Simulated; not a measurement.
# NiHO2: where the electrons are, part 2 of 3

For NiHO2 at its listed geometry, this session asks how the density differs from that of free atoms, which states sit where, how the functional moves the density and how charge passes between sublattices.

DFT PBE+U, scalar-relativistic, plane waves, PAW. Earlier steps stand in the parts before.

## (5) The same cell with r2SCAN+U

input.yaml reads:

```yaml
crystal:
  lattice:
    - [0.0, -2.852506, 0.0]
    - [-2.675885, 1.426253, 0.0]
    - [1.135468, 0.0, -4.404821]
  atoms:
    - { symbol: Ni, position: [0.997762, 0.995524, 0.002457], spin: 1.2 }
    - { symbol: H, position: [0.508207, 0.016414, 0.531842] }
    - { symbol: O, position: [0.598704, 0.197408, 0.774438], spin: -0.04 }
    - { symbol: O, position: [0.395327, 0.790654, 0.224513], spin: -0.12 }
magnetization:
  spin_polarized: true
basis:
  ecutwfc: 500
  fft_grid_basis: typed
kpoints:
  mp_grid: { grid: [12, 12, 6] }
hamiltonian:
  xc: r2scan
  hubbard: { sites: [{ species: Ni, l: d, u_eff: 6.2 }] }
  pseudopotentials: { kind: paw }
scf:
  occupations: { method: gaussian, width: 0.05 }
output:
  forces: true
  stress: true
  eigenvalues: true
  bader: true
  write_density: true
  volumetric_format: npy
  populations: true
```

The run is started by

```bash
> dft run input.yaml --threads 2 --pin off --max-ram 4096MiB --backend cpu --events-out ev --progress --plain --runs-dir out
```

Output:

```text
Warning: RAYON_NUM_THREADS=2 ignored (pool sized by the plan → 2); use --threads N
Ni: projections on atomic orbitals take those of the free atom [Ne] 3s2 3p6 3d8 4s2, of charge +0.00 (hamiltonian.pseudopotentials.projection_atoms); the dataset's partial waves leave at most 1.6e-6 of an orbital's norm unspanned inside its sphere
H: projections on atomic orbitals take those of the free atom 1s1, of charge +0.00 (hamiltonian.pseudopotentials.projection_atoms); the dataset's partial waves leave at most 1.2e-11 of an orbital's norm unspanned inside its sphere
O: projections on atomic orbitals take those of the free atom [He] 2s2 2p4, of charge +0.00 (hamiltonian.pseudopotentials.projection_atoms); the dataset's partial waves leave at most 1.9e-8 of an orbital's norm unspanned inside its sphere
Engine: dft, aarch64-unknown-linux-gnu
Pseudopotentials: kind: paw
Pseudopotential: Ni, paw, valence charge 18, recommended cutoff 500 eV (meta_gga), Ni.paw
Pseudopotential: H, paw, valence charge 1, recommended cutoff 500 eV (meta_gga), H.paw
Pseudopotential: O, paw, valence charge 6, recommended cutoff 500 eV (meta_gga), O.paw
Functional definition: r2SCAN
  parameter k0 = 0.174
  parameter k1 = 0.065
  parameter a1 = 4.9479
  exchange = r2scan_x(k0 = k0, k1 = k1, a1 = a1)
  correlation = r2scan_c
Crystal: 4 atoms, lattice volume = 33.622 Å³
Basis set: ecut = 500 eV, 859 PW (Γ), exchange–correlation on 96×96×144 points (64 copies of the dense FFT grid, shifted against one another)
Bands: 21, of which v1, the nominal top of the filled ones, is band 16 counted from 1 (15 counted from 0)
Symmetry: 2 space group operations
Space group: Cm (ITA 8), of the structure as read, at distance tolerance 3.2e-5 Å
Magnetic group: BNS 8.32 (UNI 39), of the structure as read, at distance tolerance 3.2e-5 Å
k-points: 242 of 864 (time reversal used)
Non-local potential: Ni, projectors of the file, l = 0: 3, l = 1: 2, l = 2: 3, l = 3: 1
Non-local potential: H, projectors of the file, l = 0: 2, l = 1: 1
Non-local potential: O, projectors of the file, l = 0: 2, l = 1: 2, l = 2: 1
PAW form: soft (Blöchl's): semilocal exchange-correlation on the pseudo side does not see the compensation charge
PAW frozen core: Ni, regenerated for the run's functional (the file was generated under x = pbe(κ = 0.804, μ = 0.2195149727645171), c = pbe(β = 0.06672455060314922))
PAW frozen core: O, regenerated for the run's functional (the file was generated under x = pbe(κ = 0.804, μ = 0.2195149727645171), c = pbe(β = 0.06672455060314922))
PAW one-centre angular grid: Ni, 590 points (default); XC on 160 Gauss nodes
PAW one-centre angular grid: H, 302 points (default); XC on 160 Gauss nodes
PAW one-centre angular grid: O, 302 points (default); XC on 160 Gauss nodes
Initial density: superposition of atomic densities (chi_scale 0.1, normalization cell, long waves kept (reshape's long-wave potential 0.13 eV rms))
Starting moments: Σ|m| = 1.36 μB on 3 of 4 sites
Initial wavefunctions: pseudopotential atomic-orbital guess
Functional: x = r2scan, c = r2scan; τ floored in thin density (d = 2e-4 eV/Å³)
SCF iter   1: F=—  HF=-7001.398338 eV  |F-HF|=—  |Δ(HF+E_count)|=         —  Δρ=3.07e-1 (↑1.51e-1 ↓3.07e-1)  dr2=5.76e1  dr2_τ=1.08e-1  dr2_m=2.09e0  M=0.087 μB ∫|m|=0.252 μB  β_m=0.30  ethr=3.10e-3  ⟨swp⟩=4.8  Hψ=42288  notcnv=0
preconditioner: auto → Kerker (q_TF=auto, 2.692 Å⁻¹)  [metal: Δε(μ)=0.004 eV  Ē_g=17.536 eV  σ=0.050 eV  W_gap=0.04  n_scr=10 (ndim 8)  ℏωp=30.7 eV  f_vac=0.031  D(μ)=2.28/eV (n_scr^D=24)]
spin=Collinear: Kerker preconditioning applied to the charge; magnetization (m = ρ↑ − ρ↓) channel mixes plain (no charge-response kernel on spin).
SCF iter   2: F=—  HF=-6993.079456 eV  |F-HF|=—  |Δ(HF+E_count)|=    8.32e0  Δρ=5.50e-2 (↑5.44e-2 ↓5.50e-2)  dr2=2.62e0  dr2_τ=1.61e-1  dr2_m=1.47e-1  M=0.894 μB ∫|m|=0.930 μB  β_m=0.30  ethr=3.10e-3  ⟨swp⟩=4.1  Hψ=29342  notcnv=0  defer=533  κ⁻¹=1.0e0(r=1)
SCF iter   3: F=—  HF=-6993.526253 eV  |F-HF|=—  |Δ(HF+E_count)|=   4.47e-1  Δρ=4.51e-2 (↑4.10e-2 ↓4.51e-2)  dr2=1.42e0  dr2_τ=1.24e-2  dr2_m=1.70e-1  M=1.000 μB ∫|m|=1.061 μB  β_m=0.30  ethr=3.10e-3  ⟨swp⟩=3.2  Hψ=22076  notcnv=0  defer=553  κ⁻¹=7.4e-3(r=2)
SCF iter   4: F=—  HF=-6994.040580 eV  |F-HF|=—  |Δ(HF+E_count)|=   5.14e-1  Δρ=3.28e-2 (↑2.57e-2 ↓3.28e-2)  dr2=5.34e-1  dr2_τ=4.56e-3  dr2_m=1.62e-1  M=1.000 μB ∫|m|=1.130 μB  β_m=0.30  ethr=3.10e-3  ⟨swp⟩=2.9  Hψ=19048  notcnv=0  defer=557  κ⁻¹=1.6e-3(r=3)
SCF iter   5: F=—  HF=-6994.617911 eV  |F-HF|=—  |Δ(HF+E_count)|=   5.77e-1  Δρ=3.80e-2 (↑1.83e-2 ↓3.80e-2)  dr2=2.92e-1  dr2_τ=4.37e-3  dr2_m=1.90e-1  M=1.000 μB ∫|m|=1.224 μB  β_m=0.30  ethr=1.72e-3  ⟨swp⟩=3.0  Hψ=19228  notcnv=0  defer=593  κ⁻¹=3.9e-5(r=4)
SCF iter   6: F=—  HF=-6994.865312 eV  |F-HF|=—  |Δ(HF+E_count)|=   2.47e-1  Δρ=2.27e-2 (↑2.06e-2 ↓2.27e-2)  dr2=2.94e-2  dr2_τ=1.64e-3  dr2_m=1.38e-1  M=1.000 μB ∫|m|=1.277 μB  β_m=0.30  ethr=9.43e-4  ⟨swp⟩=3.2  Hψ=21136  notcnv=0  defer=618  κ⁻¹=1.6e-5(r=5)
SCF iter   7: F=—  HF=-6995.026734 eV  |F-HF|=—  |Δ(HF+E_count)|=   1.61e-1  Δρ=2.64e-2 (↑2.64e-2 ↓1.36e-2)  dr2=6.51e-2  dr2_τ=1.12e-3  dr2_m=1.10e-1  M=1.000 μB ∫|m|=1.338 μB  β_m=0.30  ethr=9.48e-5  ⟨swp⟩=2.5  Hψ=19978  notcnv=0  defer=619  κ⁻¹=6.6e-6(r=6)
SCF iter   8: F=—  HF=-6995.146281 eV  |F-HF|=—  |Δ(HF+E_count)|=   1.20e-1  Δρ=1.78e-2 (↑1.72e-2 ↓1.78e-2)  dr2=4.88e-3  dr2_τ=9.41e-4  dr2_m=9.25e-2  M=1.000 μB ∫|m|=1.401 μB  β_m=0.30  ethr=9.48e-5  ⟨swp⟩=2.2  Hψ=14840  notcnv=0  defer=626  κ⁻¹=1.1e-6(r=7)
SCF iter   9: F=—  HF=-6995.225546 eV  |F-HF|=—  |Δ(HF+E_count)|=   7.93e-2  Δρ=1.68e-2 (↑1.46e-2 ↓1.68e-2)  dr2=5.67e-3  dr2_τ=6.07e-4  dr2_m=7.46e-2  M=1.000 μB ∫|m|=1.457 μB  β_m=1.00  ethr=1.57e-5  ⟨swp⟩=2.4  Hψ=18490  notcnv=0  defer=626  κ⁻¹=5.9e-7(r=8)
SCF iter  10: F=—  HF=-6995.248155 eV  |F-HF|=—  |Δ(HF+E_count)|=   2.26e-2  Δρ=5.80e-3 (↑3.88e-3 ↓5.80e-3)  dr2=1.81e-3  dr2_τ=2.42e-4  dr2_m=6.57e-3  M=1.000 μB ∫|m|=1.534 μB  β_m=1.00  ethr=1.57e-5  ⟨swp⟩=2.0  Hψ=19246  notcnv=0  defer=626  κ⁻¹=1.8e-5(r=8)
SCF iter  11: F=—  HF=-6995.286248 eV  |F-HF|=—  |Δ(HF+E_count)|=   3.81e-2  Δρ=3.85e-3 (↑3.85e-3 ↓3.40e-3)  dr2=4.06e-4  dr2_τ=1.20e-4  dr2_m=3.92e-3  M=1.000 μB ∫|m|=1.592 μB  β_m=1.20  ethr=5.83e-6  ⟨swp⟩=2.0  Hψ=21003  notcnv=0  defer=626
Mixer restart at iter 11: flushing history
spin-set hold released at iteration 11 (site moments contracting): the magnetisation degrees of freedom join the quasi-Newton model from the next iteration; the mixer history was flushed
SCF iter  12: F=—  HF=-6995.313127 eV  |F-HF|=—  |Δ(HF+E_count)|=   2.69e-2  Δρ=2.73e-3 (↑2.23e-3 ↓2.73e-3)  dr2=5.60e-4  dr2_τ=7.50e-5  dr2_m=1.69e-3  M=1.000 μB ∫|m|=1.645 μB  β_m=1.20  ethr=1.31e-6  ⟨swp⟩=2.0  Hψ=18682  notcnv=0  defer=626  κ⁻¹=1.0e0(r=1)
SCF iter  13: F=—  HF=-6995.380512 eV  |F-HF|=—  |Δ(HF+E_count)|=   6.74e-2  Δρ=2.41e-3 (↑2.41e-3 ↓1.75e-3)  dr2=1.24e-3  dr2_τ=2.12e-5  dr2_m=7.01e-4  M=1.000 μB ∫|m|=1.785 μB  β_m=1.20  ethr=1.31e-6  ⟨swp⟩=3.0  Hψ=22522  notcnv=0  defer=626  κ⁻¹=7.8e-2(r=2)
SCF iter  14: F=—  HF=-6995.405867 eV  |F-HF|=—  |Δ(HF+E_count)|=   2.54e-2  Δρ=2.10e-3 (↑2.10e-3 ↓1.35e-3)  dr2=1.25e-3  dr2_τ=1.59e-5  dr2_m=1.90e-4  M=1.000 μB ∫|m|=1.872 μB  β_m=1.20  ethr=1.31e-6  ⟨swp⟩=2.2  Hψ=20444  notcnv=0  defer=625  κ⁻¹=2.7e-2(r=3)
SCF iter  15: F=—  HF=-6995.420740 eV  |F-HF|=—  |Δ(HF+E_count)|=   1.49e-2  Δρ=1.80e-3 (↑1.80e-3 ↓1.08e-3)  dr2=5.76e-4  dr2_τ=1.56e-5  dr2_m=3.86e-4  M=1.000 μB ∫|m|=1.927 μB  β_m=1.20  ethr=1.31e-6  ⟨swp⟩=2.4  Hψ=19851  notcnv=0  defer=621  κ⁻¹=1.8e-2(r=4)
SCF iter  16: F=—  HF=-6995.429137 eV  |F-HF|=—  |Δ(HF+E_count)|=   8.40e-3  Δρ=1.12e-3 (↑5.93e-4 ↓1.12e-3)  dr2=5.65e-4  dr2_τ=3.91e-6  dr2_m=9.60e-5  M=1.000 μB ∫|m|=2.020 μB  β_m=1.20  ethr=1.31e-6  ⟨swp⟩=2.6  Hψ=21849  notcnv=0  defer=618  κ⁻¹=1.1e-2(r=5)
SCF iter  17: F=—  HF=-6995.429270 eV  |F-HF|=—  |Δ(HF+E_count)|=   1.33e-4  Δρ=6.46e-4 (↑5.01e-4 ↓6.46e-4)  dr2=3.74e-4  dr2_τ=2.18e-6  dr2_m=8.53e-6  M=1.000 μB ∫|m|=2.015 μB  β_m=1.20  ethr=1.31e-6  ⟨swp⟩=1.2  Hψ=11581  notcnv=0  defer=608  κ⁻¹=2.5e-3(r=6)
SCF iter  18: F=—  HF=-6995.429258 eV  |F-HF|=—  |Δ(HF+E_count)|=   1.21e-5  Δρ=3.88e-4 (↑3.48e-4 ↓3.88e-4)  dr2=8.31e-5  dr2_τ=1.31e-6  dr2_m=1.89e-5  M=1.000 μB ∫|m|=2.021 μB  β_m=1.20  ethr=1.21e-6  ⟨swp⟩=1.9  Hψ=13190  notcnv=0  defer=608  κ⁻¹=9.9e-4(r=7)
SCF iter  19: F=—  HF=-6995.429275 eV  |F-HF|=—  |Δ(HF+E_count)|=   1.73e-5  Δρ=2.95e-4 (↑1.42e-4 ↓2.95e-4)  dr2=3.82e-5  dr2_τ=4.62e-7  dr2_m=3.13e-6  M=1.000 μB ∫|m|=2.015 μB  β_m=1.20  ethr=2.68e-7  ⟨swp⟩=2.1  Hψ=14645  notcnv=0  defer=608  κ⁻¹=4.5e-4(r=8)
SCF iter  20: F=—  HF=-6995.429287 eV  |F-HF|=—  |Δ(HF+E_count)|=   1.13e-5  Δρ=1.76e-4 (↑7.06e-5 ↓1.76e-4)  dr2=1.34e-5  dr2_τ=1.22e-7  dr2_m=2.35e-6  M=1.000 μB ∫|m|=2.015 μB  β_m=1.20  ethr=1.23e-7  ⟨swp⟩=2.2  Hψ=14811  notcnv=0  defer=608  κ⁻¹=3.5e-4(r=8)
SCF iter  21: F=—  HF=-6995.429295 eV  |F-HF|=—  |Δ(HF+E_count)|=   8.72e-6  Δρ=9.28e-5 (↑8.11e-5 ↓9.28e-5)  dr2=7.82e-6  dr2_τ=4.27e-8  dr2_m=8.51e-8  M=1.000 μB ∫|m|=2.017 μB  β_m=1.20  ethr=4.32e-8  ⟨swp⟩=2.1  Hψ=17066  notcnv=0  defer=608  κ⁻¹=1.7e-4(r=8)
SCF iter  22: F=—  HF=-6995.429296 eV  |F-HF|=—  |Δ(HF+E_count)|=   9.21e-7  Δρ=6.64e-5 (↑6.64e-5 ↓4.59e-5)  dr2=1.41e-6  dr2_τ=2.02e-8  dr2_m=5.26e-7  M=1.000 μB ∫|m|=2.018 μB  β_m=1.20  ethr=2.52e-8  ⟨swp⟩=2.1  Hψ=15925  notcnv=0  defer=608  κ⁻¹=8.3e-5(r=8)
SCF iter  23: F=—  HF=-6995.429299 eV  |F-HF|=—  |Δ(HF+E_count)|=   2.47e-6  Δρ=4.66e-5 (↑4.66e-5 ↓3.67e-5)  dr2=9.26e-7  dr2_τ=6.46e-9  dr2_m=2.37e-8  M=1.000 μB ∫|m|=2.017 μB  β_m=1.20  ethr=4.55e-9  ⟨swp⟩=2.0  Hψ=15770  notcnv=0  defer=608  κ⁻¹=4.0e-5(r=8)
SCF iter  24: F=—  HF=-6995.429300 eV  |F-HF|=—  |Δ(HF+E_count)|=   1.02e-6  Δρ=2.97e-5 (↑2.75e-5 ↓2.97e-5)  dr2=4.08e-7  dr2_τ=2.85e-9  dr2_m=5.10e-9  M=1.000 μB ∫|m|=2.017 μB  β_m=1.20  ethr=2.99e-9  ⟨swp⟩=1.5  Hψ=11414  notcnv=0  defer=608  κ⁻¹=1.1e-4(r=8)
SCF iter  25: F=—  HF=-6995.429301 eV  |F-HF|=—  |Δ(HF+E_count)|=   1.09e-6  Δρ=1.77e-5 (↑1.09e-5 ↓1.77e-5)  dr2=9.21e-8  dr2_τ=8.13e-10  dr2_m=4.96e-9  M=1.000 μB ∫|m|=2.017 μB  β_m=1.20  ethr=3.23e-10  ⟨swp⟩=8.9  Hψ=56876  notcnv=0  κ⁻¹=6.6e-5(r=8)
SCF iter  26: F=—  HF=-6995.429302 eV  |F-HF|=—  |Δ(HF+E_count)|=   6.29e-7  Δρ=1.40e-5 (↑1.27e-5 ↓1.40e-5)  dr2=4.29e-8  dr2_τ=5.44e-10  dr2_m=3.36e-9  M=1.000 μB ∫|m|=2.017 μB  β_m=1.20  ethr=2.97e-10  ⟨swp⟩=5.0  Hψ=43488  notcnv=0  κ⁻¹=6.4e-5(r=8)
SCF iter  27: F=—  HF=-6995.429302 eV  |F-HF|=—  |Δ(HF+E_count)|=   7.02e-7  Δρ=1.25e-5 (↑8.72e-6 ↓1.25e-5)  dr2=3.11e-8  dr2_τ=3.65e-10  dr2_m=1.62e-9  M=1.000 μB ∫|m|=2.017 μB  β_m=1.20  ethr=1.38e-10  ⟨swp⟩=4.9  Hψ=40559  notcnv=0  κ⁻¹=1.3e-4(r=8)
SCF iter  28: F=—  HF=-6995.429303 eV  |F-HF|=—  |Δ(HF+E_count)|=   6.11e-7  Δρ=9.43e-6 (↑6.75e-6 ↓9.43e-6)  dr2=1.73e-8  dr2_τ=3.01e-10  dr2_m=1.12e-9  M=1.000 μB ∫|m|=2.017 μB  β_m=1.20  ethr=1.00e-10  ⟨swp⟩=5.1  Hψ=43780  notcnv=0  κ⁻¹=2.0e-4(r=8)
SCF iter  29: F=-6995.429304 eV  HF=-6995.429304 eV  |F-HF|=7.37e-8  |Δ(HF+E_count)|=   7.57e-7  Δρ=6.96e-6 (↑6.11e-6 ↓6.96e-6)  dr2=1.50e-8  dr2_τ=2.93e-10  dr2_m=8.10e-10  M=1.000 μB ∫|m|=2.017 μB  ethr=5.57e-11  ⟨swp⟩=5.3  Hψ=44216  notcnv=0
SCF 1 converged in 29 iterations: F = -6995.429304 eV  dr2 = 1.50e-8
Symmetry: 1 space group operations
k-points: 436 of 864 (time reversal used)
Initial density: read from a saved state, or passed on in memory by an earlier SCF of this step, an earlier step, the calling program or the single point that the run made first
Starting moments: Σ|m| = 1.36 μB on 3 of 4 sites; this step starts from the density that it was given
Initial wavefunctions: those read from a saved state, or passed on in memory by an earlier step or the calling program
iter 1 solved again at ethr=4.82e-11 eV; its pass at ethr=3.23e-6 eV (dr2=1.50e-8 eV) is discarded
SCF iter   1: F=-6995.429304 eV  HF=-6995.429304 eV  |F-HF|=7.37e-8  |Δ(HF+E_count)|=         —  Δρ=6.96e-6 (↑6.11e-6 ↓6.96e-6)  dr2=1.50e-8  dr2_τ=2.93e-10  dr2_m=8.10e-10  M=1.000 μB ∫|m|=2.017 μB  ethr=4.82e-11  ⟨swp⟩=1.0  Hψ=98136  notcnv=0
preconditioner: auto → Kerker (q_TF=auto, 2.692 Å⁻¹)  [metal: Δε(μ)=0.030 eV  Ē_g=16.828 eV  σ=0.050 eV  W_gap=0.32  n_scr=10 (ndim 8)  ℏωp=30.7 eV  f_vac=0.129  D(μ)=0.42/eV (n_scr^D=2)]
spin=Collinear: Kerker preconditioning applied to the charge; magnetization (m = ρ↑ − ρ↓) channel mixes plain (no charge-response kernel on spin).
an SCF along what the orbitals of the run's state read of its open shells (or to have them read: on a GPU, or by another smearing), with 1 of the crystal's symmetry operations given up (436 k-points in place of 242), reached no lower state that the run goes on to. This is no proof of a minimum
this state was not tested for a lower state beside it, because the mixer in use, unlike msr1, does not test its closes by its own steps (another_mixer; see scf.mixing.algorithm and scf.lower_state_search)
SCF converged after 29 iterations
Magnetization: 1.0000 μB (16.0000 up, 15.0000 down)
Absolute magnetization: 2.0158 μB (∫|ρ↑−ρ↓|, with the PAW one-centre terms)
Spin contamination: 0.3749 ħ² per cell (⟨S²⟩ above its minimum at these occupations)
Per-site moments (μB) at R_I (Å): [(1.4007095930869422, 0.7860765357407111), (0.0038522089433886656, 0.44913482380312103), (-0.07444155954568682, 0.44913482380312103), (-0.21998046179909256, 0.5682450774608206)]
Free energy (F): -6995.429304 eV
Harris-Foulkes:  -6995.429304 eV  (|F-HF|=7.37e-8)
Internal energy: -6995.428776 eV  (E = F + TS)
E sigma→0 (E₀):  -6995.429040 eV
Entropy (-TS):   -0.000528 eV (-0.132 meV/atom)
Fermi energy:    7.281544 eV
--- Per-component energies (eV) ---
  E_band       = -545.080260
  E_kinetic    = 638.037887
  E_local      = -5639.279346  (includes V_loc(G=0)·N_el)
  E_nonlocal   = 735.389158
  E_hartree    = 2340.303581
  E_xc         = -232.148327
  E_vxc        = -337.226387  (∫ρ·V_xc dr)
  E_hubbard    = 1.421108  (on-site DFT+U / exact-exchange correction)
  E_vhub       = -22.286098  (the Hubbard potential's part of the band-sum identity)
  E_paw        = -1959.443902  (= ΣΔE_a)
  E_vpaw       = -622.817117  (= ΣTr[D̂ρ^β])
  E_aug_tail   = 0.001977  (compensation charges beyond the density's cutoff)
  E_vtau       = 22.490805  (kinetic-family band-sum trace: ∫τ·v_τ [+ j·A + Jᵃ·Aᵃ] dr)
  E_ewald      = -2879.346960
  E_core_change = -0.363950  (= ΣΔE_core)
  E_smearing   = -0.000528  (= −TS)
  E_closure    = 0.000000  (closes the sum)
  Σ components = -6995.429304   (vs F -6995.429304, Δ=0.00e0)
--- Forces (eV/Å), atoms counted from 1 ---
  atom   1  Ni    -0.05856269     0.00000000     0.10008296
  atom   2  H     -0.09464106     0.00000000    -0.38393329
  atom   3  O     -0.02243090     0.00000000     0.65466515
  atom   4  O      0.17560467     0.00000000    -0.37086321
  max |Σ_I F_I| component: 4.84e-5 eV/Å
--- Stress (GPa, compression-positive) ---
        0.041980       0.000000      -2.819990
        0.000000       6.167135       0.000000
       -2.817131       0.000000      -0.203866
  P = ⅓ Tr σ = 2.0017 GPa (20.017 kbar)
--- Band table (eV; the first three rows and the last of 484) ---
  k-point 0 ↑: bands = ["-101.2972", "-60.2016", "-60.1839", "-60.0669", "-13.2367", "-10.5727", "-1.7038", "-0.4286", "0.4203", "1.4889", "1.8879", "2.7153", "5.9837", "6.0645", "6.4800", "7.4588", "8.4875", "13.2054", "17.5712", "21.8753", "23.6162"]
  k-point 1 ↑: bands = ["-101.2972", "-60.2016", "-60.1839", "-60.0669", "-13.1267", "-10.7872", "-1.3333", "-0.4306", "0.4089", "1.4898", "1.8873", "2.6070", "6.0440", "6.0554", "6.1662", "7.4185", "8.4257", "13.6699", "17.1573", "21.4902", "24.1154"]
  k-point 2 ↑: bands = ["-101.2972", "-60.2016", "-60.1839", "-60.0669", "-12.8364", "-11.2717", "-0.5182", "-0.3448", "0.3863", "1.4923", "1.8862", "2.2055", "5.3853", "6.2103", "6.2510", "7.3177", "8.2900", "14.6270", "16.5249", "20.5318", "24.3166"]
  k-point 241 ↓: bands = ["-98.5132", "-57.6929", "-57.6427", "-57.2268", "-12.3018", "-11.3175", "-0.1242", "1.3595", "2.2555", "2.4924", "3.3305", "3.4183", "3.8596", "4.9635", "5.3217", "11.7940", "12.0033", "17.9939", "19.6057", "20.8795", "21.1377"]
Occupation matrices written to <dir>
--- Löwdin populations: 4 sites ---
  site symbol       q [e]    m [muB]
     0     Ni     16.6294     1.4650
     1      H      0.6314     0.0127
     2      O      6.8031    -0.1580
     3      O      6.7910    -0.3368
  spilling = 0.004682 (of n_electrons = 31.000000)
--- Bader charges: 4 sites ---
  site symbol  charge [e]  shift [e]    m [muB]
     0     Ni      1.4811     0.0102     1.4763
     1      H      0.6449     0.0030     0.0065
     2      O     -1.1202     0.0056    -0.1585
     3      O     -1.0058     0.0077    -0.3242
  estimated error of the sums over rays = 2.1e-4 e
```

It took 5.2 min on 2 threads of Arm Neoverse N1, shared host; peak memory 1.5 GiB.

Density with r2SCAN+U less that of the base run, valid outside the PAW spheres.

The difference in a lattice plane of the grid's cell (edges 2.85 and 4.55 Å, at 0.016 of the third edge), which holds Ni and H.

Ten even steps from ' ' (-30.45 × 10⁻³ e/Å³) to '@' (73.26 × 10⁻³ e/Å³):
```
****--......::::::::::......::++
++--    ....::--------::..    ::
::::  ....::====++====--::..  ..
......::::====++++++++==--::....
::::::::--==++==========----::::
::::::----======--======----::::
::::::--------======--------::::
::::::------::::::::::------::::
::::::::::::::      ::::::::::::
--::::::::::::      ..::::::::::
::::::::::::::::..::::::::::::::
::::::::------------------::::::
::::::----------==----------::::
::::::::----==========------::::
::::::::----==========----::::::
::......::----========--::......
==--......::----------::..  ..::
**==..  ....::::----::....  ..==
****++--......::::::......::++##
%%@@@@++::....::::::....::==%%@@
```
Columns run along the first of these edges and rows up along the second, over one cell in 16 and 20 even steps from the bottom left corner. Atoms in the plane (fractional): Ni at (1.00, 0.00), H at (0.51, 0.53).

> What differs between the two levels of theory?

Bader charges are Ni +1.38, H +0.62 and O −1.05 to −0.95 e with PBE+U and Ni +1.48, H +0.65 and O −1.12 to −1.01 e with r2SCAN+U. The integrated |spin density| goes from 1.6 to 2.0 μB a cell.

(Continued in part 3 of 3.)
